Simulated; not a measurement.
# AsH₂+ (singlet): correlated methods under varied settings at scale of all distances = 1.000

What do other methods and options give for AsH₂+ (singlet) at this geometry, and how long do they take?

Method: the settings change from run to run; program: unnamed code, Gaussian basis.

15 further runs of the same task are left out: 8 that didn't finish, 7 set aside as unsound or not needed.

## Step 1: What is computed

The geometry derives from a PBE0/def2-TZVP stationary point (not a proven minimum). All distances are scaled together. No spin-orbit coupling is included. The filled d shell of As may be among the frozen orbitals whatever the setting's name suggests; the logs give the count.

3 atoms, charge 1, spin multiplicity 1.

Atoms are counted from 1 here; the program's logs count them from 0.

Bond lengths: As1–H2 1.530 Å, As1–H3 1.530 Å. Angles: H2–As1–H3 91.0°.

## Step 2: NEVPT2(4,5)/cc-pVDZ

Input file in.yaml:

```yaml
crystal:
  periodic: [false, false, false]
  atoms:
    - {symbol: As, position_ang: [0.000000, -0.028106, 0.000000]}
    - {symbol: H, position_ang: [0.000000, 1.044592, -1.090899]}
    - {symbol: H, position_ang: [0.000000, 1.044590, 1.090902]}
basis:
  gaussian: {orbitals: cc-pVDZ}
total_charge: 1
correlation: {method: sc_nevpt2, electrons: all, active_space: {window: {electrons: 4, orbitals: 5}}}
accuracy: high
```

Started as:

```
$ dft run in.yaml --threads 1 --pin off --events-out ev --progress --plain --max-ram 2393MiB
```

Output:

```text
Functional definition: HF
  name "HF"
  cite "Fock, Z. Phys. 61, 126 (1930) doi:10.1007/BF01340294"
  parent pbe
  exchange = exact_x
  correlation = 0
728 factors; integrals over basis functions are off by at most 4.5e-9 eV
mean field evaluation 1: about -60816.7562 eV, gradient 6.8e0 eV
mean field evaluation 2: about -60816.7600 eV, gradient 6.8e0 eV
mean field evaluation 4: about -60816.9626 eV, gradient 2.6e-1 eV
mean field evaluation 8: about -60816.9631 eV, gradient 1.8e-7 eV
mean field -60816.96306588 eV, -2234.9821694529 hartree, gradient 8.5e-8 eV, S^2 0.000000; 0 other end points of the search recorded, 0 dependent functions left out; unrestricted orbitals would lower it
reference -60816.96306588 eV, -2234.9821694529 hartree; 17, 17 occupied and 20, 20 virtual orbitals, 728 factors
state -60818.12431410 eV, -2235.0248445379 hartree
state -60818.12431410 eV, -2235.0248445379 hartree; corrected -60820.30075106 eV, -2235.1048271208 hartree
Total energy: -60820.30075106 eV, -2235.1048271208 hartree
```

Run time: 2.1 s. Hardware: 1 thread of Arm Neoverse V2, shared host.

From the report: 52 determinants; active occupations 1.98, 1.93, 0.06, 0.03, 0.01.

## Step 3: BCCD(T) on UHF/cc-pVDZ

Changes to in.yaml since step 2:

```diff
@@ -9,3 +9,5 @@
 total_charge: 1
-correlation: {method: sc_nevpt2, electrons: all, active_space: {window: {electrons: 4, orbitals: 5}}}
-accuracy: high
+magnetization: {spin_polarized: true, initial_magnetization: 0}
+correlation: {method: bccd_t, electrons: valence}
+scf: {lower_state_search: off}
+output: {forces: true}
```

Launched as before.

Output:

```text
Functional definition: HF
  name "HF"
  cite "Fock, Z. Phys. 61, 126 (1930) doi:10.1007/BF01340294"
  parent pbe
  exchange = exact_x
  correlation = 0
these checks for a lower state are left out or cut short: starts, cluster_reference, orbital_swaps, neighbouring_geometries, increment
417 factors; integrals over basis functions are off by at most 7.0e-4 eV
mean field evaluation 1: about -60816.7601 eV, gradient 4.8e0 eV
mean field evaluation 2: about -60816.7607 eV, gradient 4.8e0 eV
mean field evaluation 4: about -60816.9625 eV, gradient 1.8e-1 eV
mean field evaluation 8: about -60816.9630 eV, gradient 7.3e-6 eV
mean field evaluation 16: about -60816.9964 eV, gradient 1.1e-5 eV
mean field -60816.99644130 eV, -2234.9833959769 hartree, gradient 2.1e-6 eV, S^2 0.239472; 1 other end points of the search recorded, 0 dependent functions left out
9 core orbitals not correlated: weight in the atoms' cores, before any rotation towards them, 1.000 or more for the frozen orbitals, at most 0.000 for the correlated occupied ones
reference -60816.99644130 eV, -2234.9833959769 hartree; 8, 8 occupied and 20, 20 virtual orbitals, 417 factors
second order -2.72171804 eV of doubles, -0.00000000 eV of singles
cycle   1  -3.19277692 eV  change   -4.7e-1 eV  update   6.0e-2
cycle   2  -3.41454495 eV  change   -2.2e-1 eV  update   3.5e-2
cycle   3  -3.46376932 eV  change   -4.9e-2 eV  update   2.6e-2
cycle   4  -3.53990379 eV  change   -7.6e-2 eV  update   2.2e-2
cycle   5  -3.55696355 eV  change   -1.7e-2 eV  update   1.5e-2
cycle   6  -3.53753288 eV  change    1.9e-2 eV  update   9.1e-3
cycle   7  -3.56216072 eV  change   -2.5e-2 eV  update   3.5e-3
cycle   8  -3.54150936 eV  change    2.1e-2 eV  update   2.8e-3
cycle   9  -3.54452372 eV  change   -3.0e-3 eV  update   7.7e-4
cycle  10  -3.54306431 eV  change    1.5e-3 eV  update   3.3e-4
cycle  11  -3.54261894 eV  change    4.5e-4 eV  update   8.9e-5
cycle  12  -3.54259135 eV  change    2.8e-5 eV  update   2.2e-5
cycle  13  -3.54257184 eV  change    2.0e-5 eV  update   7.4e-6
cycle  14  -3.54256877 eV  change    3.1e-6 eV  update   2.9e-6
cycle  15  -3.54256863 eV  change    1.4e-7 eV  update   1.1e-6
cycle  16  -3.54256957 eV  change   -9.4e-7 eV  update   4.2e-7
perturbative correction -0.08112359 eV, -0.0029812369 hartree
the calculation of the forces begins
Total energy: -60820.62013446 eV, -2235.1165642444 hartree
Atom 0 at     0.000000    -0.028106     0.000000 Å, force    -0.000000     0.076397     0.000000 eV/Å
Atom 1 at     0.000000     1.044592    -1.090899 Å, force     0.000000    -0.038199    -0.028487 eV/Å
Atom 2 at     0.000000     1.044590     1.090902 Å, force     0.000000    -0.038199     0.028486 eV/Å
Dipole moment:     0.000000     0.194331     0.000000 e Å
Checks for a lower state left out: starts, cluster_reference, orbital_swaps, neighbouring_geometries, increment
```

It took 2.6 s on 1 thread of Arm Neoverse V2, shared host.

From the report: ⟨S²⟩ of the determinant 0.239 (pure singlet: 0.00); correlation -3.6237 eV; largest double amplitude 0.09.

## Step 4: CASCI(10,7)/STO-3G

Input file in.yaml:

```yaml
crystal:
  periodic: [false, false, false]
  atoms:
    - {symbol: As, position_ang: [0.000000, -0.028106, 0.000000]}
    - {symbol: H, position_ang: [0.000000, 1.044592, -1.090899]}
    - {symbol: H, position_ang: [0.000000, 1.044590, 1.090902]}
basis:
  gaussian: {orbitals: STO-3G}
total_charge: 1
correlation: {active_space: {window: {electrons: 10, orbitals: 7}, fixed_orbitals: true}}
```

Launched as before.

Output:

```text
Functional definition: HF
  name "HF"
  cite "Fock, Z. Phys. 61, 126 (1930) doi:10.1007/BF01340294"
  parent pbe
  exchange = exact_x
  correlation = 0
200 factors; integrals over basis functions are off by at most 7.0e-6 eV
mean field evaluation 1: about -60141.3328 eV, gradient 2.9e0 eV
mean field evaluation 2: about -60141.3304 eV, gradient 2.9e0 eV
mean field evaluation 4: about -60141.3756 eV, gradient 9.5e-2 eV
mean field evaluation 8: about -60141.3756 eV, gradient 2.2e-6 eV
mean field -60141.37560356 eV, -2210.1547881425 hartree, gradient 2.2e-6 eV, S^2 0.000000; 0 other end points of the search recorded, 0 dependent functions left out
reference -60141.37560356 eV, -2210.1547881425 hartree; 17, 17 occupied and 3, 3 virtual orbitals, 200 factors
state -60142.11046158 eV, -2210.1817936763 hartree
Total energy: -60142.11046158 eV, -2210.1817936763 hartree
```

It took 0.06 s on 1 thread of Arm Neoverse V2, shared host.

From the report: 135 determinants; active occupations 2.00, 2.00, 2.00, 1.99, 1.94, 0.05, 0.02.

## Step 5: CCSD(T) on UHF/cc-pVDZ

Changes to in.yaml since step 4:

```diff
@@ -7,4 +7,6 @@
 basis:
-  gaussian: {orbitals: STO-3G}
+  gaussian: {orbitals: cc-pVDZ}
 total_charge: 1
-correlation: {active_space: {window: {electrons: 10, orbitals: 7}, fixed_orbitals: true}}
+magnetization: {spin_polarized: true, initial_magnetization: 0}
+correlation: {method: ccsd_t, electrons: valence}
+output: {forces: true}
```

Same command.

Output:

```text
Functional definition: HF
  name "HF"
  cite "Fock, Z. Phys. 61, 126 (1930) doi:10.1007/BF01340294"
  parent pbe
  exchange = exact_x
  correlation = 0
417 factors; integrals over basis functions are off by at most 7.0e-4 eV
mean field evaluation 1: about -60816.7601 eV, gradient 4.8e0 eV
mean field evaluation 2: about -60816.7607 eV, gradient 4.8e0 eV
mean field evaluation 4: about -60816.9625 eV, gradient 1.8e-1 eV
mean field evaluation 8: about -60816.9630 eV, gradient 7.3e-6 eV
mean field evaluation 16: about -60816.9964 eV, gradient 1.1e-5 eV
mean field evaluation 32: about -60816.9623 eV, gradient 1.3e-1 eV
mean field evaluation 64: about -60815.3766 eV, gradient 2.0e-1 eV
mean field -60816.99644130 eV, -2234.9833959769 hartree, gradient 2.1e-6 eV, S^2 0.239472; 6 other end points of the search recorded, 0 dependent functions left out
determinant -60816.99644130 eV, -2234.9833959769 hartree, with singles and doubles -60820.53084251 eV, -2235.1132828258 hartree
determinant -60815.37775655 eV, -2234.9239104096 hartree, with singles and doubles -60818.69019685 eV, -2235.0456403452 hartree
determinant -60816.96302444 eV, -2234.9821679301 hartree, with singles and doubles -60820.54194615 eV, -2235.1136908771 hartree
determinant -60816.99644130 eV, -2234.9833959769 hartree, with singles and doubles -60820.53671140 eV, -2235.1134985036 hartree
determinant -60816.96302444 eV, -2234.9821679301 hartree, with singles and doubles -60820.54187640 eV, -2235.1136883136 hartree
9 core orbitals not correlated: weight in the atoms' cores, before any rotation towards them, 1.000 or more for the frozen orbitals, at most 0.000 for the correlated occupied ones
reference -60816.96302444 eV, -2234.9821679301 hartree; 8, 8 occupied and 20, 20 virtual orbitals, 417 factors
second order -2.86273211 eV of doubles, -0.00000000 eV of singles
cycle   1  -3.57885452 eV  change   -2.6e-6 eV  update   9.4e-7
perturbative correction -0.07791094 eV, -0.0028631743 hartree
the calculation of the forces begins
Total energy: -60820.61978990 eV, -2235.1165515821 hartree
Atom 0 at     0.000000    -0.028106     0.000000 Å, force     0.000000     0.076706     0.000000 eV/Å
Atom 1 at     0.000000     1.044592    -1.090899 Å, force    -0.000000    -0.038353    -0.028365 eV/Å
Atom 2 at     0.000000     1.044590     1.090902 Å, force     0.000000    -0.038353     0.028365 eV/Å
Dipole moment:    -0.000000     0.194312     0.000000 e Å
```

Run time: 2.9 s. Hardware: 1 thread of Arm Neoverse V2, shared host.

From the report: ⟨S²⟩ of the determinant 0.000 (pure singlet: 0.00); correlation -3.6568 eV; T1 0.008; largest double amplitude 0.09.

## Step 6: CCSDT(Q) on RHF/cc-pVDZ

Changes to in.yaml since step 5:

```diff
@@ -9,4 +9,5 @@
 total_charge: 1
-magnetization: {spin_polarized: true, initial_magnetization: 0}
-correlation: {method: ccsd_t, electrons: valence}
+magnetization: {spin_polarized: false}
+correlation: {method: ccsdt_q, electrons: outside_noble_gas}
+accuracy: high
 output: {forces: true}
```

Launched as before.

Output:

```text
Functional definition: HF
  name "HF"
  cite "Fock, Z. Phys. 61, 126 (1930) doi:10.1007/BF01340294"
  parent pbe
  exchange = exact_x
  correlation = 0
728 factors; integrals over basis functions are off by at most 4.5e-9 eV
mean field evaluation 1: about -60816.7562 eV, gradient 6.8e0 eV
mean field evaluation 2: about -60816.7600 eV, gradient 6.8e0 eV
mean field evaluation 4: about -60816.9626 eV, gradient 2.6e-1 eV
mean field evaluation 8: about -60816.9631 eV, gradient 1.8e-7 eV
mean field evaluation 16: about -60816.9631 eV, gradient 8.5e-8 eV
mean field -60816.96306588 eV, -2234.9821694529 hartree, gradient 8.5e-8 eV, S^2 0.000000; 0 other end points of the search recorded, 0 dependent functions left out; unrestricted orbitals would lower it
14 core orbitals not correlated: weight in the atoms' cores, before any rotation towards them, 1.000 or more for the frozen orbitals, at most 0.000 for the correlated occupied ones
reference -60816.96306588 eV, -2234.9821694529 hartree; 3, 3 occupied and 20, 20 virtual orbitals, 728 factors
second order -2.42179050 eV of doubles, -0.00000000 eV of singles
cycle   1  -2.92110120 eV  change   -5.0e-1 eV  update   6.1e-2
cycle   2  -3.21022286 eV  change   -2.9e-1 eV  update   2.8e-2
cycle   3  -3.22335165 eV  change   -1.3e-2 eV  update   8.1e-3
cycle   4  -3.22604219 eV  change   -2.7e-3 eV  update   3.6e-3
cycle   5  -3.22494307 eV  change    1.1e-3 eV  update   1.6e-3
cycle   6  -3.22502044 eV  change   -7.7e-5 eV  update   6.9e-4
cycle   7  -3.22541856 eV  change   -4.0e-4 eV  update   2.8e-4
cycle   8  -3.22532833 eV  change    9.0e-5 eV  update   7.7e-5
cycle   9  -3.22529218 eV  change    3.6e-5 eV  update   2.1e-5
cycle  10  -3.22530906 eV  change   -1.7e-5 eV  update   6.6e-6
cycle  11  -3.22531055 eV  change   -1.5e-6 eV  update   2.4e-6
cycle  12  -3.22531030 eV  change    2.5e-7 eV  update   9.9e-7
cycle  13  -3.22530921 eV  change    1.1e-6 eV  update   2.6e-7
cycle  14  -3.22530935 eV  change   -1.4e-7 eV  update   7.8e-8
cycle  15  -3.22530939 eV  change   -4.6e-8 eV  update   3.1e-8
cycle  16  -3.22530944 eV  change   -4.5e-8 eV  update   1.9e-8
cycle  17  -3.22530939 eV  change    4.6e-8 eV  update   2.5e-8
cycle  18  -3.22530936 eV  change    3.3e-8 eV  update   1.3e-8
cycle  19  -3.22530936 eV  change    1.6e-9 eV  update   5.2e-9
cycle  20  -3.22530936 eV  change   -2.6e-9 eV  update   1.8e-9
cycle  21  -3.22530936 eV  change   6.5e-10 eV  update  9.7e-10
cycle  22  -3.22530936 eV  change   9.5e-10 eV  update  4.1e-10
cycle  23  -3.22530936 eV  change  -3.3e-11 eV  update  1.8e-10
perturbative correction -0.00252049 eV, -0.0000926264 hartree
the calculation of the forces begins
Total energy: -60820.19089573 eV, -2235.1007900120 hartree
Atom 0 at     0.000000    -0.028106     0.000000 Å, force     0.000000    -0.013776    -0.000000 eV/Å
Atom 1 at     0.000000     1.044592    -1.090899 Å, force    -0.000000     0.006888    -0.075871 eV/Å
Atom 2 at     0.000000     1.044590     1.090902 Å, force    -0.000000     0.006888     0.075871 eV/Å
Dipole moment:     0.000000     0.190239     0.000000 e Å
```

Run time: 3.9 s. Hardware: 1 thread of Arm Neoverse V2, shared host.

From the report: correlation -3.2278 eV; T1 0.012; largest double amplitude 0.10.

(Continued in part 2 of 2.)
